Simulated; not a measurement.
# AlIr6: one candidate of a structure search, part 3 of 3

Aim: relax a trial structure of AlIr6 and see where it ends.

DFT PBE, scalar-relativistic, plane waves, PAW. The steps go on from the part before.

### Step 4. Spin check on a coarse mesh

Input file input.yaml:

```yaml
crystal:
  lattice:
    - [5.9465849141, 0.0, 0.0]
    - [0.0, 5.9465849141, 0.0]
    - [0.0, 0.0, 5.9465849141]
  atoms:
    - { symbol: Al, position: [0.0, 0.0, 0.0] }
    - { symbol: Ir, position: [0.8016280541, 0.5, 0.5], spin: 1.0 }
    - { symbol: Ir, position: [0.1983719459, 0.5, 0.5], spin: 1.0 }
    - { symbol: Ir, position: [0.5, 0.5, 0.8016280541], spin: 1.0 }
    - { symbol: Ir, position: [0.5, 0.5, 0.1983719459], spin: 1.0 }
    - { symbol: Ir, position: [0.5, 0.1983719459, 0.5], spin: 1.0 }
    - { symbol: Ir, position: [0.5, 0.8016280541, 0.5], spin: 1.0 }
basis:
  ecutwfc: 420
kpoints:
  mp_grid: { grid: [4, 4, 4] }
hamiltonian:
  xc: pbe
scf:
  occupations: { method: gaussian, width: 0.1 }
  lower_state_search: "off"
output:
  forces: true
  stress: true
  eigenvalues: true
  populations: true
magnetization:
  spin_polarized: true
```

Started as:

```sh
$ dft run input.yaml --threads 1 --pin off --max-ram 2048MiB --backend cpu --events-out ev --progress --plain --runs-dir out
```

Output, shortened:

```text
[...]
SCF converged after 16 iterations
Magnetization: 0.0000 μB (52.5000 up, 52.5000 down)
Absolute magnetization: 0.0000 μB (∫|ρ↑−ρ↓|, with the PAW one-centre terms)
Spin contamination: 0.0000 ħ² per cell (⟨S²⟩ above its minimum at these occupations)
[...]
Free energy (F): -72138.794275 eV
[...]
E sigma→0 (E₀):  -72138.781305 eV
Entropy (-TS):   -0.025940 eV (-3.706 meV/atom)
Fermi energy:    8.624835 eV
[...]
        0.000000       0.000000      -0.187984
  P = ⅓ Tr σ = -0.1880 GPa (-1.880 kbar)
--- Band table (eV; the first three rows and the last of 20) ---
[...]
--- Löwdin populations: 7 sites ---
  site symbol       q [e]    m [muB]
     0     Al      2.8308    -0.0000
     1     Ir     16.8958     0.0000
     2     Ir     16.8958     0.0000
     3     Ir     16.8958     0.0000
     4     Ir     16.8958     0.0000
     5     Ir     16.8958     0.0000
     6     Ir     16.8958     0.0000
  spilling = 0.007568 (of n_electrons = 105.000000)
```

Run time: 28 s. Hardware: 1 thread of Arm Neoverse V2, shared host; peak memory 0.55 GiB.

Per atom:

```csv
atom,Löwdin electrons
Al1,2.83
Ir2,16.90
Ir3,16.90
Ir4,16.90
Ir5,16.90
Ir6,16.90
Ir7,16.90
```

The Löwdin counts miss 0.79 of the 105 electrons, which the atomic orbitals do not span, so they are no charges.

The same cell is solved with trial moments on Ir. The largest site moment that stays is 0.00 μB and the cell's total 0.00 μB. The workflow keeps spin only above 0.25 μB on a site, so the next run goes without spin.

### Step 5. Full relaxation

The end of the coarse run is made exact in the group found at a tolerance of 0.06 Å and reduced to its primitive cell.

Input file input.yaml:

```yaml
crystal:
  lattice:
    - [5.9465849141, 0.0, 0.0]
    - [0.0, 5.9465849141, 0.0]
    - [0.0, 0.0, 5.9465849141]
  atoms:
    - { symbol: Al, position: [0.0, 0.0, 0.0] }
    - { symbol: Ir, position: [0.8016280541, 0.5, 0.5] }
    - { symbol: Ir, position: [0.1983719459, 0.5, 0.5] }
    - { symbol: Ir, position: [0.5, 0.5, 0.8016280541] }
    - { symbol: Ir, position: [0.5, 0.5, 0.1983719459] }
    - { symbol: Ir, position: [0.5, 0.1983719459, 0.5] }
    - { symbol: Ir, position: [0.5, 0.8016280541, 0.5] }
basis:
  ecutwfc: 420
kpoints:
  mp_grid: { grid: [6, 6, 6] }
hamiltonian:
  xc: pbe
scf:
  occupations: { method: gaussian, width: 0.1 }
output:
  forces: true
  stress: true
  eigenvalues: true
relax:
  adjacent_minimum: "off"
  f_tol: 0.01
  max_steps: 80
  cell: { stress_tol: 0.05 }
```

Started as:

```sh
$ dft run input.yaml --threads 1 --pin off --max-ram 2048MiB --backend cpu --events-out ev --progress --plain --runs-dir out
```

Output:

```text
Warning: RAYON_NUM_THREADS=1 ignored (pool sized by the plan → 1); use --threads N
[... 9 set-up lines as earlier in the session ...]
Crystal: 7 atoms, lattice volume = 210.282 Å³
Basis set: ecut = 420 eV, 4067 PW (Γ), exchange–correlation on 80×80×80 points (8 copies of the dense FFT grid, shifted against one another)
Bands: 63, of which v1, the nominal top of the filled ones, is band 53 counted from 1 (52 counted from 0)
[... 1 set-up line as earlier in the session ...]
Space group: Pm-3m (ITA 221), of the structure as read, at distance tolerance 5.9e-5 Å
k-points: 20 of 216
[... 8 set-up lines as earlier in the session ...]
SCF iter   1: F=—  HF=-72138.925941 eV  |F-HF|=—  |Δ(HF+E_count)|=         —  Δρ=1.24e-2  dr2=5.10e-1  ethr=1.77e-3  ⟨swp⟩=6.0  Hψ=4481  notcnv=0
preconditioner: auto → LDOS  [metal: Δε(μ)=0.037 eV  Ē_g=4.826 eV  σ=0.100 eV  W_gap=0.21  n_scr=56 (ndim 8)  ℏωp=19.3 eV  f_vac=0.143  D(μ)=7.17/eV (n_scr^D=56)  β→1.0]
SCF iter   2: F=—  HF=-72138.846591 eV  |F-HF|=—  |Δ(HF+E_count)|=   7.94e-2  Δρ=6.07e-3  dr2=1.35e-1  ethr=4.86e-4  ⟨swp⟩=2.1  Hψ=2202  notcnv=0  defer=40
SCF iter   3: F=—  HF=-72138.819287 eV  |F-HF|=—  |Δ(HF+E_count)|=   2.73e-2  Δρ=2.67e-3  dr2=3.38e-2  ethr=1.28e-4  ⟨swp⟩=2.0  Hψ=2314  notcnv=0  defer=40
SCF iter   4: F=—  HF=-72138.811972 eV  |F-HF|=—  |Δ(HF+E_count)|=   7.31e-3  Δρ=1.01e-3  dr2=4.17e-3  ethr=3.22e-5  ⟨swp⟩=2.3  Hψ=1842  notcnv=0  defer=38
SCF iter   5: F=—  HF=-72138.811084 eV  |F-HF|=—  |Δ(HF+E_count)|=   8.88e-4  Δρ=2.21e-4  dr2=1.63e-4  ethr=3.97e-6  ⟨swp⟩=2.0  Hψ=1771  notcnv=0  defer=38
SCF iter   6: F=—  HF=-72138.811047 eV  |F-HF|=—  |Δ(HF+E_count)|=   3.75e-5  Δρ=3.55e-5  dr2=2.56e-6  ethr=1.55e-7  ⟨swp⟩=2.0  Hψ=1801  notcnv=0  defer=38
SCF iter   7: F=—  HF=-72138.810942 eV  |F-HF|=—  |Δ(HF+E_count)|=   1.05e-4  Δρ=1.06e-5  dr2=2.02e-7  ethr=2.44e-9  ⟨swp⟩=2.0  Hψ=1819  notcnv=0  defer=38
SCF iter   8: F=-72138.810942 eV  HF=-72138.810942 eV  |F-HF|=1.15e-9  |Δ(HF+E_count)|=   4.36e-8  Δρ=2.11e-6  dr2=6.98e-9  ethr=9.52e-11  ⟨swp⟩=9.4  Hψ=4619  notcnv=0
SCF 1 converged in 8 iterations: F = -72138.810942 eV  dr2 = 6.98e-9
relax step   1: F+E_penalty+E_count = -72138.81094184 eV  Δ(F+E_penalty+E_count) = +0.000e0 eV  max|allowed force component| = 2.041e-2 eV/Å  Δτ_max = 0.0000 Å  P = -0.217 GPa  Ω = 210.282 Å³  (8 SCF iters, dr2 threshold 1.00e-7 eV, accepted)
Crystal: 7 atoms, lattice volume = 209.588 Å³
[... 2 set-up lines as earlier in the session ...]
iter 1 solved again at ethr=5.12e-8 eV; its pass at ethr=3.10e-3 eV (dr2=5.38e-5 eV) is discarded
SCF iter   1: F=—  HF=-72138.811527 eV  |F-HF|=—  |Δ(HF+E_count)|=         —  Δρ=1.40e-4  dr2=1.67e-5  ethr=5.12e-8  ⟨swp⟩=3.2  Hψ=5341  notcnv=0
preconditioner: auto → LDOS  [metal: Δε(μ)=0.061 eV  Ē_g=4.723 eV  σ=0.100 eV  W_gap=0.32  n_scr=56 (ndim 8)  ℏωp=19.4 eV  f_vac=0.154  D(μ)=6.17/eV (n_scr^D=32)  β→1.0]
SCF iter   2: F=—  HF=-72138.811421 eV  |F-HF|=—  |Δ(HF+E_count)|=   1.05e-4  Δρ=3.50e-5  dr2=1.71e-6  ethr=1.59e-8  ⟨swp⟩=2.6  Hψ=1849  notcnv=0
SCF iter   3: F=—  HF=-72138.811421 eV  |F-HF|=—  |Δ(HF+E_count)|=   2.93e-7  Δρ=1.93e-5  dr2=3.33e-7  ethr=1.63e-9  ⟨swp⟩=2.0  Hψ=2196  notcnv=0
SCF iter   4: F=-72138.811421 eV  HF=-72138.811421 eV  |F-HF|=3.54e-9  |Δ(HF+E_count)|=   5.35e-8  Δρ=3.52e-6  dr2=1.01e-8  ethr=1.12e-10  ⟨swp⟩=4.0  Hψ=4011  notcnv=0
SCF 2 converged in 4 iterations: F = -72138.811421 eV  dr2 = 1.01e-8
relax step   2: F+E_penalty+E_count = -72138.81142106 eV  Δ(F+E_penalty+E_count) = -4.792e-4 eV  max|allowed force component| = 6.556e-3 eV/Å  Δτ_max = 0.0007 Å  P = +0.100 GPa  Ω = 209.588 Å³  energy of the carried Pulay correction = +1.642e-4 eV  (4 SCF iters, dr2 threshold 1.18e-7 eV, accepted)
Crystal: 7 atoms, lattice volume = 209.791 Å³
iter 1 solved again at ethr=5.83e-9 eV; its pass at ethr=3.10e-3 eV (dr2=6.12e-6 eV) is discarded
SCF iter   1: F=—  HF=-72138.811541 eV  |F-HF|=—  |Δ(HF+E_count)|=         —  Δρ=3.34e-5  dr2=3.20e-6  ethr=5.83e-9  ⟨swp⟩=2.2  Hψ=4938  notcnv=0
preconditioner: auto → LDOS  [metal: Δε(μ)=0.060 eV  Ē_g=4.718 eV  σ=0.100 eV  W_gap=0.31  n_scr=56 (ndim 8)  ℏωp=19.4 eV  f_vac=0.154  D(μ)=6.20/eV (n_scr^D=32)  β→1.0]
SCF iter   2: F=—  HF=-72138.811435 eV  |F-HF|=—  |Δ(HF+E_count)|=   1.06e-4  Δρ=2.12e-5  dr2=2.00e-6  ethr=3.05e-9  ⟨swp⟩=2.0  Hψ=2041  notcnv=0
SCF iter   3: F=—  HF=-72138.811435 eV  |F-HF|=—  |Δ(HF+E_count)|=   4.68e-7  Δρ=5.40e-6  dr2=9.28e-8  ethr=1.91e-9  ⟨swp⟩=2.2  Hψ=1936  notcnv=0
SCF iter   4: F=-72138.811435 eV  HF=-72138.811435 eV  |F-HF|=4.37e-10  |Δ(HF+E_count)|=   1.78e-8  Δρ=1.32e-6  dr2=1.72e-9  ethr=2.38e-11  ⟨swp⟩=4.0  Hψ=4012  notcnv=0
SCF 3 converged in 4 iterations: F = -72138.811435 eV  dr2 = 1.72e-9
relax step   3: F+E_penalty+E_count = -72138.81143466 eV  Δ(F+E_penalty+E_count) = -1.360e-5 eV  max|allowed force component| = 1.103e-3 eV/Å  Δτ_max = 0.0000 Å  P = -0.002 GPa  Ω = 209.791 Å³  energy of the carried Pulay correction = +1.162e-4 eV  (4 SCF iters, dr2 threshold 2.50e-8 eV, accepted)
Initial wavefunctions: pseudopotential atomic-orbital guess (no wavefunctions were taken with the density)
iter 1 solved again at ethr=1.46e-7 eV; its pass at ethr=3.10e-3 eV (dr2=1.53e-4 eV) is discarded
SCF iter   1: F=—  HF=-72138.811451 eV  |F-HF|=—  |Δ(HF+E_count)|=         —  Δρ=4.33e-6  dr2=8.85e-9  ethr=1.46e-7  ⟨swp⟩=3.2  Hψ=7680  notcnv=0
eigensolver tolerance schedule: the retry pair's looser diagonalisation over-reported the residual by 17344.18 of it (diagonalisation noise at 4.48 of the residual, at the tolerance the schedule requests for it); recorded, not acted on — ethr = c·dr2/N_el stays at c = 1.0e-1
SCF iter   2: F=—  HF=-72138.811342 eV  |F-HF|=—  |Δ(HF+E_count)|=   1.09e-4  Δρ=1.32e-6  dr2=2.61e-9  ethr=8.42e-12  ⟨swp⟩=3.1  Hψ=3218  notcnv=0
SCF iter   3: F=—  HF=-72138.811342 eV  |F-HF|=—  |Δ(HF+E_count)|=  4.37e-10  Δρ=3.72e-7  dr2=2.45e-10  ethr=2.48e-12  ⟨swp⟩=2.0  Hψ=2181  notcnv=0
SCF iter   4: F=-72138.811342 eV  HF=-72138.811342 eV  |F-HF|=1.46e-11  |Δ(HF+E_count)|=  1.46e-11  Δρ=8.21e-8  dr2=1.49e-11  ethr=1.00e-12  ⟨swp⟩=4.9  Hψ=4285  notcnv=0
SCF 4 converged in 4 iterations: F = -72138.811342 eV  dr2 = 1.49e-11
relax step   4: F+E_penalty+E_count = -72138.81134189 eV  Δ(F+E_penalty+E_count) = +9.277e-5 eV  max|allowed force component| = 1.105e-3 eV/Å  Δτ_max = 0.0000 Å  P = -0.001 GPa  Ω = 209.791 Å³  stress off target by 1.23e-3 GPa  SCF on the basis re-selected at this cell (its energy is not comparable with the rows above)  (4 SCF iters)
basis re-selected at this cell: Δ(F+E_penalty+E_count) = +9.277e-5 eV, ΔP = +0.000 GPa vs the last step (what re-selecting the basis moved, of the pressure what is left beyond the Pulay correction that the steps carried, after the strain that the cell walked since its last selection, with what the two solves' SCF thresholds leave and, on support functions, any second-order correction that the steps lacked; it is no measure of the basis error at this ecutwfc). This SCF's stress stands 1.23e-3 GPa from its target on what of the cell is left free (relax.cell.stress_tol is 5.00e-2 GPa) and its largest allowed force component is 1.10e-3 eV/Å (relax.f_tol is 1.00e-2 eV/Å): within both
SCF converged after 4 iterations
Free energy (F): -72138.811342 eV
Harris-Foulkes:  -72138.811342 eV  (|F-HF|=1.46e-11)
Internal energy: -72138.780367 eV  (E = F + TS)
E sigma→0 (E₀):  -72138.795854 eV
Entropy (-TS):   -0.030975 eV (-4.425 meV/atom)
Fermi energy:    8.616865 eV
--- Per-component energies (eV) ---
  E_band       = -2154.608045
  E_kinetic    = 3736.894688
  E_local      = -19695.497953  (includes V_loc(G=0)·N_el)
  E_nonlocal   = 459.155269
  E_hartree    = 8274.754354
  E_xc         = -1630.291142
  E_vxc        = -1805.524653  (∫ρ·V_xc dr)
  E_paw        = -55810.137273  (= ΣΔE_a)
  E_vpaw       = -1399.144281  (= ΣTr[D̂ρ^β])
  E_aug_tail   = 0.000397  (compensation charges beyond the density's cutoff)
  E_ewald      = -7473.658706
  E_smearing   = -0.030975  (= −TS)
  E_closure    = -0.000000  (closes the sum)
  Σ components = -72138.811342   (vs F -72138.811342, Δ=0.00e0)
--- Forces (eV/Å), atoms counted from 1 ---
  atom   1  Al    -0.00000000     0.00000000     0.00000000
  atom   2  Ir    -0.00110452    -0.00000000     0.00000000
  atom   3  Ir     0.00110452     0.00000000    -0.00000000
  atom   4  Ir     0.00000000     0.00000000    -0.00110452
  atom   5  Ir    -0.00000000     0.00000000     0.00110452
  atom   6  Ir    -0.00000000     0.00110452     0.00000000
  atom   7  Ir     0.00000000    -0.00110452    -0.00000000
  max |Σ_I F_I| component: 1.21e-17 eV/Å
--- Stress (GPa, compression-positive) ---
       -0.001229      -0.000000      -0.000000
       -0.000000      -0.001229       0.000000
       -0.000000       0.000000      -0.001229
  P = ⅓ Tr σ = -0.0012 GPa (-0.012 kbar)
--- Band table (eV; the first three rows and the last of 20) ---
  k-point 0: bands = ["-83.7093", "-83.6263", "-83.6263", "-83.5838", "-83.5838", "-83.5838", "-41.7635", "-41.0955", "-41.0955", "-40.7309", "-40.7309", "-40.7309", "-40.4990", "-40.4990", "-40.4990", "-40.3204", "-40.3204", "-40.3204", "-40.1910", "-40.1910", "-40.1910", "-40.0478", "-40.0478", "-40.0478", "-0.6579", "3.0168", "3.0168", "3.0168", "3.0723", "4.3393", "4.3393", "4.3393", "4.5478", "4.5478", "4.8855", "4.9955", "4.9955", "5.0590", "5.0590", "5.0590", "5.5383", "6.8525", "6.8525", "6.8525", "7.1646", "7.1646", "7.1646", "7.2909", "7.2909", "7.2909", "8.5626", "8.5626", "9.1089", "9.5781", "9.5781", "9.5781", "9.6833", "9.6833", "10.7369", "10.7369", "10.7369", "11.1699", "11.8190"]
  k-point 1: bands = ["-83.7066", "-83.6334", "-83.6263", "-83.5838", "-83.5838", "-83.5794", "-41.7405", "-41.1727", "-41.0955", "-40.7276", "-40.7276", "-40.6557", "-40.5121", "-40.5121", "-40.4990", "-40.3204", "-40.3093", "-40.3093", "-40.2122", "-40.1847", "-40.1847", "-40.0553", "-40.0553", "-40.0478", "-0.5379", "2.7865", "3.0671", "3.0671", "3.1731", "4.1232", "4.1232", "4.3559", "4.6027", "4.6072", "4.8389", "4.9879", "4.9916", "5.0621", "5.2836", "5.2836", "5.3384", "6.7724", "6.7724", "6.8293", "7.0426", "7.0426", "7.1400", "7.2691", "7.5479", "7.5479", "8.4861", "8.5623", "9.1267", "9.1804", "9.4706", "9.4706", "9.7217", "10.3362", "10.5062", "10.6169", "10.6169", "10.7369", "11.9300"]
  k-point 2: bands = ["-83.6999", "-83.6467", "-83.6263", "-83.5838", "-83.5838", "-83.5728", "-41.6809", "-41.3056", "-41.0955", "-40.7204", "-40.7204", "-40.5357", "-40.5357", "-40.5221", "-40.4990", "-40.3204", "-40.2917", "-40.2917", "-40.2730", "-40.1666", "-40.1666", "-40.0747", "-40.0747", "-40.0478", "-0.2489", "2.3112", "3.2154", "3.2154", "3.4403", "3.7728", "3.7728", "4.3994", "4.6285", "4.7267", "4.7396", "4.9121", "4.9635", "4.9941", "5.0803", "5.6355", "5.6355", "6.5629", "6.5629", "6.8450", "6.9126", "7.0310", "7.0310", "7.5253", "7.9254", "7.9254", "8.2816", "8.5617", "8.6244", "9.1103", "9.1103", "9.2943", "9.8109", "9.9293", "10.5597", "10.5597", "10.7369", "11.3856", "11.9899"]
  k-point 19: bands = ["-83.6538", "-83.6538", "-83.6538", "-83.6398", "-83.5560", "-83.5560", "-41.3742", "-41.3742", "-41.3742", "-40.9998", "-40.5858", "-40.5858", "-40.5858", "-40.2855", "-40.2855", "-40.2543", "-40.2543", "-40.2543", "-40.2307", "-40.2307", "-40.2307", "-40.1393", "-40.1393", "-40.1393", "1.9960", "2.5511", "2.5511", "2.5511", "2.9341", "2.9341", "2.9341", "4.0250", "4.5731", "5.1972", "5.1972", "5.1972", "5.3654", "5.3654", "5.5094", "5.7154", "5.7154", "5.7154", "6.7073", "6.7073", "6.7073", "6.8606", "6.8606", "6.8606", "7.8341", "7.8341", "8.0955", "8.0955", "8.0955", "9.2802", "9.2802", "9.2802", "9.6015", "9.6015", "9.6015", "9.8454", "9.9486", "9.9486", "13.2913"]
--- Relaxed structure (3 steps of the walk, 3 accepted, 1 SCFs on fresh bases) ---
  F+E_penalty+E_count = -72138.81134189 eV   max|allowed force component| = 1.105e-3 eV/Å   (the final SCF, on the basis selected at the relaxed cell)
  cell:  # Å, volume = 209.7908 Å³
    - [5.941947324424609, 1.0432120532097527e-34, -8.024708101613483e-35]
    - [7.222237291452136e-35, 5.941947324424609, 0.0]
    - [-9.62964972193618e-35, 0.0, 5.941947324424609]
  atoms:
    - { symbol: Al, position: [-2.4418325845551717e-21, -6.837131236754535e-21, -7.488286592635925e-21] }
    - { symbol: Ir, position: [0.80174491060258, 0.5, 0.5] }
    - { symbol: Ir, position: [0.19825508939741987, 0.5, 0.5] }
    - { symbol: Ir, position: [0.5, 0.5, 0.80174491060258] }
    - { symbol: Ir, position: [0.5, 0.5, 0.19825508939741987] }
    - { symbol: Ir, position: [0.5, 0.19825508939741987, 0.5] }
    - { symbol: Ir, position: [0.5, 0.80174491060258, 0.5] }
```

Wall time 51 s (1 thread of Arm Neoverse V2, shared host); peak memory 0.52 GiB.

The steps of the relaxation:

```
step  energy from step 1 (eV/cell)  largest force component (eV/Å)  pressure (GPa)  volume (Å³)
   1                        0.0000                          0.0204           -0.22       210.28
   2                       -0.0005                          0.0066            0.10       209.59
   3                       -0.0005                          0.0011            0.00       209.79
   4                       -0.0004                          0.0011            0.00       209.79
```

Step 1 is the start. Step 4 repeats the geometry before it on a plane-wave basis chosen anew for that cell, so its energy need not be comparable with the rows above.

|  | before | after | change |
| --- | --- | --- | --- |
| a (Å) | 5.947 | 5.942 | -0.1 % |
| b (Å) | 5.947 | 5.942 | -0.1 % |
| c (Å) | 5.947 | 5.942 | -0.1 % |
| volume (Å³/atom) | 30.04 | 29.97 | -0.2 % |
| shortest distance (Å) | 2.359 | 2.356 | -0.1 % |
| space group (0.01 Å) | Pm-3m | Pm-3m | same |

The run keeps the 48 symmetry operations of the start, so it could not have lowered the symmetry.

### Step 6. What came out

The summary covers parts 1 to 3. Changes of volume or cell count from the first structure of part 1.

| quantity | value |
| --- | --- |
| symmetry at the end (tolerance 0.05 Å) | space group Pm-3m (No. 221) |
| conventional cell | a = 5.942 Å, b = 5.942 Å, c = 5.942 Å, α = 90.00°, β = 90.00°, γ = 90.00° |
| volume | 29.97 Å³/atom |
| energy over the elements | +1.51 eV/atom |
| gap on the mesh | none (metal) |

**Reading.** The space group Pm-3m (No. 221) is kept, and the volume per atom grows by 122.2 % from the first guess. The formation energy is positive, so the separate elements lie lower. No finished test with a distortion of lower symmetry is shown, so the end may be a saddle point. Spin-orbit coupling is left out for Ir. Where forces pass 15 eV/Å atoms stand far too close, the PAW spheres overlap strongly and those numbers are rough. Other magnetic orders were not searched.
